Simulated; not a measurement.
# F₂H₄O₂Si₂: single points with varied inputs

Aim: run F₂H₄O₂Si₂ under a spread of inputs, and see what each costs and gives.

The runs use an electronic-structure code, Gaussian basis; the settings change from run to run.

### 1 The relaxed structure

An earlier PBE0-D4 in a triple-zeta def2 set relaxation fixed the geometry.

SMILES `O[Si](O)(F)[SiH2]F`, 10 atoms, charge 0, spin multiplicity 1.

Atoms are counted from 1 here; the program's logs count them from 0.

Bond lengths: O1–Si2 1.634 Å, O1–H7 0.959 Å, Si2–O3 1.624 Å, Si2–F4 1.600 Å, Si2–Si5 2.342 Å, O3–H8 0.960 Å, Si5–F6 1.609 Å, Si5–H9 1.485 Å, Si5–H10 1.485 Å. Angles: Si2–O1–H7 118.5°, O1–Si2–O3 108.2°, O1–Si2–F4 107.3°, O1–Si2–Si5 114.8°, O3–Si2–F4 111.3°, O3–Si2–Si5 106.6°, F4–Si2–Si5 108.7°, Si2–O3–H8 119.3°, Si2–Si5–F6 108.0°, Si2–Si5–H9 112.2°, Si2–Si5–H10 111.1°, F6–Si5–H9 108.0°, F6–Si5–H10 107.8°, H9–Si5–H10 109.5°.

### 2 BLYP/def2-mTZVP

Options: charge -1, multiplicity 2, coordinates scaled by 1.12, a point charge of -1.00 e beside it, the search for lower states set to off.

Contents of in.yaml:

```yaml
crystal:
  periodic: [false, false, false]
  atoms:
    - {symbol: O, position_ang: [1.123357, -1.875082, -0.110994]}
    - {symbol: Si, position_ang: [0.322832, -0.412482, 0.642409]}
    - {symbol: O, position_ang: [-1.087407, -0.984795, 1.637496]}
    - {symbol: F, position_ang: [1.550935, 0.400179, 1.662788]}
    - {symbol: Si, position_ang: [-0.629507, 1.327562, -1.073296]}
    - {symbol: F, position_ang: [0.714279, 1.824207, -2.165810]}
    - {symbol: H, position_ang: [2.136359, -1.784807, -0.455270]}
    - {symbol: H, position_ang: [-0.996803, -1.894512, 2.202482]}
    - {symbol: H, position_ang: [-1.216534, 2.691815, -0.325855]}
    - {symbol: H, position_ang: [-1.824440, 0.650682, -2.010702]}
basis:
  gaussian: {orbitals: def2-mTZVP, point_charges: [{charge: -1.00, position_ang: [5.428, 0.341, -0.682]}]}
total_charge: -1
magnetization: {spin_polarized: true, initial_magnetization: 1}
hamiltonian: {xc: {name: BLYP}}
scf: {lower_state_search: off}
output: {forces: true}
```

On the command line:

```sh
> dft run in.yaml --threads 4 --pin off --events-out ev --progress --plain --max-ram 10444MiB
```

Log (excerpt; [...] marks lines left out):

```text
Functional definition: BLYP
  name "BLYP"
  cite "Becke, Phys. Rev. A 38, 3098 (1988) doi:10.1103/PhysRevA.38.3098"
  cite "Lee, Yang & Parr, Phys. Rev. B 37, 785 (1988) doi:10.1103/PhysRevB.37.785"
[...]
1194 factors; their error is unknown
[...]
mean field -25352.75689194 eV, -931.6966310629 hartree, gradient 1.6e-6 eV, S^2 0.751329; 0 other end points of the search recorded, 0 dependent functions left out
[...]
reference -25352.75733570 eV, -931.6966473710 hartree; 34, 33 occupied and 108, 109 virtual orbitals, 1194 factors
Total energy: -25352.75733570 eV, -931.6966473710 hartree
Atom 0 at     1.123357    -1.875082    -0.110994 Å, force     1.776302     1.507422    -0.093438 eV/Å
Atom 1 at     0.322832    -0.412482     0.642409 Å, force     0.264694    -0.943703     1.036982 eV/Å
Atom 2 at    -1.087407    -0.984795     1.637496 Å, force     1.452014    -1.221724     0.182989 eV/Å
Atom 3 at     1.550935     0.400179     1.662788 Å, force    -1.337426    -0.986995    -1.040995 eV/Å
Atom 4 at    -0.629507     1.327562    -1.073296 Å, force     1.181478     0.268069    -0.679713 eV/Å
Atom 5 at     0.714279     1.824207    -2.165810 Å, force    -1.324348     0.030636     0.378316 eV/Å
Atom 6 at     2.136359    -1.784807    -0.455270 Å, force    -2.818329     0.222188     1.143458 eV/Å
Atom 7 at    -0.996803    -1.894512     2.202482 Å, force    -0.047752     1.473645    -0.924656 eV/Å
Atom 8 at    -1.216534     2.691815    -0.325855 Å, force     0.040883    -0.946193    -0.641541 eV/Å
Atom 9 at    -1.824440     0.650682    -2.010702 Å, force     0.545079     0.690933     0.704944 eV/Å
Dipole moment:     0.737180    -0.185848    -0.146379 e Å
Checks for a lower state left out: stability, starts, cluster_reference, orbital_swaps, neighbouring_geometries, increment
```

Run time: 2.9 s. Hardware: 4 threads of AMD EPYC 7R43, shared host.

Largest force 3.050 eV/Å, ⟨S²⟩ 0.751.

### 3 revPBE/6-31G

Set apart from the defaults: unrestricted orbitals, a grid of angular degree 11, a point charge of 2.00 e beside it, D4 dispersion.

Contents of in.yaml:

```yaml
crystal:
  periodic: [false, false, false]
  atoms:
    - {symbol: O, position_ang: [1.002998, -1.674180, -0.099102]}
    - {symbol: Si, position_ang: [0.288242, -0.368287, 0.573579]}
    - {symbol: O, position_ang: [-0.970899, -0.879281, 1.462050]}
    - {symbol: F, position_ang: [1.384763, 0.357303, 1.484632]}
    - {symbol: Si, position_ang: [-0.562060, 1.185323, -0.958300]}
    - {symbol: F, position_ang: [0.637749, 1.628756, -1.933759]}
    - {symbol: H, position_ang: [1.907464, -1.593577, -0.406491]}
    - {symbol: H, position_ang: [-0.890002, -1.691529, 1.966502]}
    - {symbol: H, position_ang: [-1.086191, 2.403406, -0.290942]}
    - {symbol: H, position_ang: [-1.628964, 0.580966, -1.795270]}
basis:
  gaussian: {orbitals: 6-31G, final_grid: {core_spheres: 5, valence_spheres: 4, degree: 11}, point_charges: [{charge: 2.00, position_ang: [6.118, -0.436, -0.196]}]}
magnetization: {spin_polarized: true, initial_magnetization: 0}
hamiltonian: {xc: {name: revPBE}, dispersion: d4}
output: {forces: true}
```

Same command.

Log (excerpt; [...] marks lines left out):

```text
Functional definition: revPBE
  name "revPBE"
  cite "Zhang & Yang, Phys. Rev. Lett. 80, 890 (1998) doi:10.1103/PhysRevLett.80.890"
  cite "Perdew, Burke & Ernzerhof, Phys. Rev. Lett. 77, 3865 (1996) doi:10.1103/PhysRevLett.77.3865"
[...]
946 factors; their error is unknown
[...]
mean field -25339.89860392 eV, -931.2240976937 hartree, gradient 2.3e-5 eV, S^2 0.000000; 0 other end points of the search recorded, 0 dependent functions left out
[...]
reference -25339.89864774 eV, -931.2240993042 hartree; 33, 33 occupied and 37, 37 virtual orbitals, 946 factors
Total energy: -25340.55410904 eV, -931.2481870628 hartree
Atom 0 at     1.002998    -1.674180    -0.099102 Å, force     1.222399    -2.509627    -0.803856 eV/Å
Atom 1 at     0.288242    -0.368287     0.573579 Å, force    -3.262717     2.402546    -2.702415 eV/Å
Atom 2 at    -0.970899    -0.879281     1.462050 Å, force    -1.581803    -0.283576     0.791244 eV/Å
Atom 3 at     1.384763     0.357303     1.484632 Å, force     3.413913     1.755393     2.443210 eV/Å
Atom 4 at    -0.562060     1.185323    -0.958300 Å, force    -3.127465    -0.948352     2.221700 eV/Å
Atom 5 at     0.637749     1.628756    -1.933759 Å, force     3.483671     1.096001    -2.542661 eV/Å
Atom 6 at     1.907464    -1.593577    -0.406491 Å, force     0.850564    -0.524152    -0.713824 eV/Å
Atom 7 at    -0.890002    -1.691529     1.966502 Å, force    -0.625580    -1.045451     0.995261 eV/Å
Atom 8 at    -1.086191     2.403406    -0.290942 Å, force    -0.113903     0.299030     0.381847 eV/Å
Atom 9 at    -1.628964     0.580966    -1.795270 Å, force    -0.304383    -0.351778    -0.122934 eV/Å
Dipole moment:    -0.373117    -0.246866     0.080479 e Å
```

Wall time 0.9 s (4 threads of AMD EPYC 7R43, shared host).

Largest force 4.870 eV/Å, dipole 2.18 D, ⟨S²⟩ 0.000.

### 4 CAM-B3LYP/def2-mTZVP

Options: multiplicity 3, a point charge of 2.00 e beside it.

in.yaml: that of step 3 with these lines changed.

```diff
@@ -14,5 +14,5 @@
 basis:
-  gaussian: {orbitals: 6-31G, final_grid: {core_spheres: 5, valence_spheres: 4, degree: 11}, point_charges: [{charge: 2.00, position_ang: [6.118, -0.436, -0.196]}]}
-magnetization: {spin_polarized: true, initial_magnetization: 0}
-hamiltonian: {xc: {name: revPBE}, dispersion: d4}
+  gaussian: {orbitals: def2-mTZVP, point_charges: [{charge: 2.00, position_ang: [5.130, 0.159, 0.071]}]}
+magnetization: {spin_polarized: true, initial_magnetization: 2}
+hamiltonian: {xc: {name: CAM-B3LYP}}
 output: {forces: true}
```

The command is unchanged.

Log (excerpt; [...] marks lines left out):

```text
Functional definition: CAM-B3LYP
  name "CAM-B3LYP"
  cite "Yanai, Tew & Handy, Chem. Phys. Lett. 393, 51 (2004) doi:10.1016/j.cplett.2004.06.011"
  cite "Iikura, Tsuneda, Yanai & Hirao, J. Chem. Phys. 115, 3540 (2001) doi:10.1063/1.1383587"
  cite "Becke, Phys. Rev. A 38, 3098 (1988) doi:10.1103/PhysRevA.38.3098"
  cite "Lee, Yang & Parr, Phys. Rev. B 37, 785 (1988) doi:10.1103/PhysRevB.37.785"
  cite "Vosko, Wilk & Nusair, Can. J. Phys. 58, 1200 (1980) doi:10.1139/p80-159"
[...]
  # Exact exchange under (alpha + beta erf(omega r))/r, Becke's under what is left of 1/r.
[...]
1212 factors; their error is unknown
387 factors; integrals over basis functions are off by at most 1.5e-5 eV
[...]
mean field -25350.84550809 eV, -931.6263890019 hartree, gradient 2.2e-5 eV, S^2 2.004493; 4 other end points of the search recorded, 0 dependent functions left out
[...]
Atom 0 at     1.002998    -1.674180    -0.099102 Å, force    -1.458474    -0.536387     0.196700 eV/Å
Atom 1 at     0.288242    -0.368287     0.573579 Å, force     1.189731    -2.041065     1.262086 eV/Å
Atom 2 at    -0.970899    -0.879281     1.462050 Å, force     0.343219     1.031321    -0.688173 eV/Å
Atom 3 at     1.384763     0.357303     1.484632 Å, force     0.147394     0.751194     0.499120 eV/Å
Atom 4 at    -0.562060     1.185323    -0.958300 Å, force    -1.489755     1.532208    -1.901369 eV/Å
Atom 5 at     0.637749     1.628756    -1.933759 Å, force     0.030749    -0.131796     0.381758 eV/Å
Atom 6 at     1.907464    -1.593577    -0.406491 Å, force     1.162048     0.594342    -0.502448 eV/Å
Atom 7 at    -0.890002    -1.691529     1.966502 Å, force    -0.100288    -0.433330     0.137715 eV/Å
Atom 8 at    -1.086191     2.403406    -0.290942 Å, force     0.580835    -0.095512     0.500854 eV/Å
Atom 9 at    -1.628964     0.580966    -1.795270 Å, force     0.419019    -0.549864     0.136816 eV/Å
Dipole moment:    -1.494242     0.127442     0.139183 e Å
```

It took 13 s on 4 threads of AMD EPYC 7R43, shared host; peak memory 0.65 GiB.

Largest force 2.860 eV/Å, dipole 7.23 D, ⟨S²⟩ 2.004.

### 5 wB97X-V/def2-SVP

This run has a grid of angular degree 11, the search for lower states set to off.

in.yaml: that of step 4 with these lines changed.

```diff
@@ -14,5 +14,4 @@
 basis:
-  gaussian: {orbitals: def2-mTZVP, point_charges: [{charge: 2.00, position_ang: [5.130, 0.159, 0.071]}]}
-magnetization: {spin_polarized: true, initial_magnetization: 2}
-hamiltonian: {xc: {name: CAM-B3LYP}}
-output: {forces: true}
+  gaussian: {orbitals: def2-SVP, final_grid: {core_spheres: 5, valence_spheres: 4, degree: 11}}
+hamiltonian: {xc: {name: wB97X-V}}
+scf: {lower_state_search: off}
```

The command is unchanged.

Log (excerpt; [...] marks lines left out):

```text
Functional definition: wB97X-V
  name "wB97X-V"
  cite "Mardirossian & Head-Gordon, Phys. Chem. Chem. Phys. 16, 9904 (2014) doi:10.1039/C3CP54374A"
  cite "Becke, J. Chem. Phys. 107, 8554 (1997) doi:10.1063/1.475007"
  cite "Vydrov & Van Voorhis, J. Chem. Phys. 133, 244103 (2010) doi:10.1063/1.3521275"
[...]
      + integral(e_c_pw_opposite_spin*poly(b97_u_opposite, cos0, cos1)) + vv10(b, c)
[...]
1051 factors; integrals over basis functions are off by at most 1.0e-3 eV
312 factors; integrals over basis functions are off by at most 5.9e-6 eV
[...]
mean field -25335.38491871 eV, -931.0582228219 hartree, gradient 7.0e-6 eV, S^2 0.000000; 0 other end points of the search recorded, 0 dependent functions left out
reference -25335.38491690 eV, -931.0582227552 hartree; 33, 33 occupied and 79, 79 virtual orbitals, 1051 factors
Total energy: -25335.38491690 eV, -931.0582227552 hartree
Checks for a lower state left out: stability, starts, cluster_reference, orbital_swaps, neighbouring_geometries, increment
```

It took 2.1 s on 4 threads of AMD EPYC 7R43, shared host.

### 6 PBE/aug-cc-pVTZ

This run has unrestricted orbitals, atoms shaken by 0.15 Å.

Contents of in.yaml:

```yaml
crystal:
  periodic: [false, false, false]
  atoms:
    - {symbol: O, position_ang: [0.736620, -1.627831, -0.074622]}
    - {symbol: Si, position_ang: [0.496056, -0.271011, 0.885537]}
    - {symbol: O, position_ang: [-1.138472, -0.750163, 1.119128]}
    - {symbol: F, position_ang: [1.392020, 0.222191, 1.322997]}
    - {symbol: Si, position_ang: [-0.307842, 1.200584, -1.010854]}
    - {symbol: F, position_ang: [0.649187, 1.778628, -2.140940]}
    - {symbol: H, position_ang: [1.925723, -1.721158, -0.345128]}
    - {symbol: H, position_ang: [-0.717088, -1.698025, 2.333291]}
    - {symbol: H, position_ang: [-0.985258, 2.419040, -0.338207]}
    - {symbol: H, position_ang: [-1.704670, 0.524086, -1.818513]}
basis:
  gaussian: {orbitals: aug-cc-pVTZ}
magnetization: {spin_polarized: true, initial_magnetization: 0}
hamiltonian: {xc: {name: PBE}}
output: {forces: true}
```

Launched as before.

Log (excerpt; [...] marks lines left out):

```text
Functional definition: PBE
  name "PBE"
  cite "Perdew, Burke & Ernzerhof, Phys. Rev. Lett. 77, 3865 (1996) doi:10.1103/PhysRevLett.77.3865"
  parent pbe
[...]
1774 factors; their error is unknown
[...]
mean field -25323.46991752 eV, -930.6203546044 hartree, gradient 3.7e-5 eV, S^2 0.000000; 2 other end points of the search recorded, 0 dependent functions left out
[...]
reference -25323.47000013 eV, -930.6203576403 hartree; 33, 33 occupied and 343, 343 virtual orbitals, 1774 factors
Total energy: -25323.47000013 eV, -930.6203576403 hartree
Atom 0 at     0.736620    -1.627831    -0.074622 Å, force     6.486891    -0.855356    -0.753472 eV/Å
Atom 1 at     0.496056    -0.271011     0.885537 Å, force   -67.718541   -36.041459   -36.071083 eV/Å
Atom 2 at    -1.138472    -0.750163     1.119128 Å, force     2.690555    -0.981886     4.506319 eV/Å
Atom 3 at     1.392020     0.222191     1.322997 Å, force    65.017365    35.449157    33.654099 eV/Å
Atom 4 at    -0.307842     1.200584    -1.010854 Å, force    -4.030426    -0.802472     0.974777 eV/Å
Atom 5 at     0.649187     1.778628    -2.140940 Å, force     1.229884     0.334592    -0.974093 eV/Å
Atom 6 at     1.925723    -1.721158    -0.345128 Å, force    -4.996348     0.235719     0.989226 eV/Å
Atom 7 at    -0.717088    -1.698025     2.333291 Å, force    -1.196493     2.183933    -3.040236 eV/Å
Atom 8 at    -0.985258     2.419040    -0.338207 Å, force     0.418146    -0.251035    -0.292607 eV/Å
Atom 9 at    -1.704670     0.524086    -1.818513 Å, force     2.098965     0.728807     1.007070 eV/Å
Dipole moment:     0.799255    -0.177516     0.753635 e Å
```

Run time: 22 s. Hardware: 4 threads of AMD EPYC 7R43, shared host; peak memory 0.88 GiB.

Largest force 84.770 eV/Å, dipole 5.34 D, ⟨S²⟩ 0.000.

(Part 1 of 2 ends here.)
